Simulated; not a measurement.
# H4C: a trial structure relaxed

Where does H4C go from the start given, MgP4 type (P2_1/c, No. 14)?

Method: DFT PBE, scalar-relativistic, plane waves, PAW.

3 further runs of the same task are left out: 3 set aside as unsound or not needed.

## Step 1: Starting point

The structure is monoclinic, space group P2_1/c (No. 14). The conventional cell has a = 4.219 Å, b = 4.171 Å, c = 6.173 Å, α = 90.00°, β = 98.66°, γ = 90.00°. H (site symmetry 1) has 2 H at 1.79 Å as nearest neighbours. Around H (site symmetry 1) lie 3 H at 1.79 to 1.85 Å. C (site symmetry -1) has 6 H at 2.14 to 2.35 Å as nearest neighbours.

As a file:

```cif
data_structure
_symmetry_space_group_name_H-M 'P 1'
_symmetry_Int_Tables_number 1
_cell_length_a 4.2190
_cell_length_b 4.1706
_cell_length_c 6.1727
_cell_angle_alpha 90.000
_cell_angle_beta 98.660
_cell_angle_gamma 90.000
_cell_volume 107.38
loop_
_atom_site_label
_atom_site_type_symbol
_atom_site_fract_x
_atom_site_fract_y
_atom_site_fract_z
_atom_site_occupancy
H1 H 0.74810 0.29280 0.74610 1
H2 H 0.25190 0.79280 0.75390 1
H3 H 0.25190 0.70720 0.25390 1
H4 H 0.74810 0.20720 0.24610 1
H5 H 0.60360 0.89040 0.40130 1
H6 H 0.39640 0.39040 0.09870 1
H7 H 0.39640 0.10960 0.59870 1
H8 H 0.60360 0.60960 0.90130 1
C1 C 0.00000 0.00000 0.00000 1
C2 C 0.00000 0.50000 0.50000 1
```

This is candidate A: MgP4 type (P2_1/c, No. 14).

## Step 2: Quick check of gap, pressure and forces (candidate A)

Input file input.yaml:

```yaml
crystal:
  lattice:
    - [4.2190331872, 0.0, 0.0]
    - [0.0, 4.1706422544, 0.0]
    - [-0.929425781, 0.0, 6.1023426748]
  atoms:
    - { symbol: H, position: [0.7481, 0.2928, 0.7461] }
    - { symbol: H, position: [0.2519, 0.7928, 0.7539] }
    - { symbol: H, position: [0.2519, 0.7072, 0.2539] }
    - { symbol: H, position: [0.7481, 0.2072, 0.2461] }
    - { symbol: H, position: [0.6036, 0.8904, 0.4013] }
    - { symbol: H, position: [0.3964, 0.3904, 0.0987] }
    - { symbol: H, position: [0.3964, 0.1096, 0.5987] }
    - { symbol: H, position: [0.6036, 0.6096, 0.9013] }
    - { symbol: C, position: [0.0, 0.0, 0.0] }
    - { symbol: C, position: [0.0, 0.5, 0.5] }
basis:
  ecutwfc: 420
kpoints:
  mp_grid: { grid: [4, 4, 4] }
hamiltonian:
  xc: pbe
scf:
  occupations: { method: gaussian, width: 0.1 }
  lower_state_search: "off"
output:
  forces: true
  stress: true
  eigenvalues: true
```

Command:

```bash
> dft run input.yaml --threads 1 --pin off --max-ram 2560MiB --backend cpu --events-out ev --progress --plain --runs-dir out
```

Standard output (excerpt; [...] marks lines left out):

```text
[...]
SCF converged after 7 iterations
Free energy (F): -605.102349 eV
[...]
E sigma→0 (E₀):  -605.092760 eV
Entropy (-TS):   -0.019179 eV (-1.918 meV/atom)
Fermi energy:    -1.901045 eV
[...]
--- Forces (eV/Å), atoms counted from 1 ---
  atom   1  H      0.18675243     0.01259697     0.12092868
  atom   2  H     -0.18675243     0.01259697    -0.12092868
  atom   3  H     -0.18675243    -0.01259697    -0.12092868
  atom   4  H      0.18675243    -0.01259697     0.12092868
  atom   5  H      0.02908264    -0.09275722     0.04369139
  atom   6  H     -0.02908264    -0.09275722    -0.04369139
  atom   7  H     -0.02908264     0.09275722    -0.04369139
  atom   8  H      0.02908264     0.09275722     0.04369139
[...]
--- Stress (GPa, compression-positive) ---
      -20.023954       0.000000      -0.155046
        0.000000     -20.177189       0.000000
       -0.155046       0.000000     -20.626956
  P = ⅓ Tr σ = -20.2760 GPa (-202.760 kbar)
--- Band table (eV; the first three rows and the last of 30) ---
  k-point 0: bands = ["-11.3365", "-10.0991", "-6.0619", "-5.2369", "-4.0730", "-3.3637", "-2.5069", "-1.9300", "-1.4841", "-1.3728", "-1.0950", "0.1545", "1.2070", "1.5994", "1.9932", "4.4248", "7.0893", "7.0998"]
[...]
```

It took 2.3 s on 1 thread of Arm Neoverse V2, shared host; peak memory 0.33 GiB.

From the probe: pressure -20.3 GPa, largest force 0.22 eV/Å, gap on this mesh none (metal). With stress or forces this large, a rough relaxation on a coarse mesh goes ahead of the careful one.

(Continued in part 2 of 4.)
